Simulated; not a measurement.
Crystal: Mn2Ge.

```
Ge Mn
1.0
     0.00000    2.73096    2.73096
     2.73096    0.00000    2.73096
     2.73096    2.73096    0.00000
Ge Mn
1 2
Cartesian
  4.0964 4.0964 4.0964
  1.3655 1.3655 1.3655
  0.0000 0.0000 0.0000
```

The cell comes from a database or a generator and needn't be the stable form of this composition.

Base run:

- Program: an electronic-structure code
- Functional: LDA
- Potentials or basis: built-in PAW
- Cutoff: 420 eV (not typed: the program's choice for these potentials)
- k mesh: 8 × 8 × 8
- Occupations: gaussian, width 0.02 eV
- Spin: collinear spin, ferromagnetic start
- Starting moments: [0.0, 4.0, 4.0] μB

Its results: band gap on the k mesh none (metal or under the smearing width); pressure -8.4 GPa; net moment -0.01 μB per cell; site moments Ge -0.02; Mn +1.23, -1.18 μB.

Question: The run is repeated on the same cell with these changes: functional from LDA to PBE; occupations from gaussian, width 0.02 eV to gaussian, width 0.05 eV. What comes out?

Answer: Band gap on the k mesh none (metal or under the smearing width); pressure 7.9 GPa; net moment 0.00 μB per cell; site moments Ge +0.03; Mn -1.68, +1.59 μB.

Caveats: the starting moments weren't kept; the PAW data sets come from PBE, with cores solved anew for the run's functional, which leaves a small shift of forces and pressure (some runs).

Wall times with 3 atoms in the input: PBE single point, 10 s; LDA single point, 21 s. They ran on 2 threads of Arm Neoverse V2. Launch command: `dft run input.yaml --threads 2 --pin off --max-ram 5632MiB --backend cpu --events-out ev --progress --plain --runs-dir out`. The times give a sense of scale, and aren't a controlled comparison. The hosts were shared with other jobs. The program was a development build.
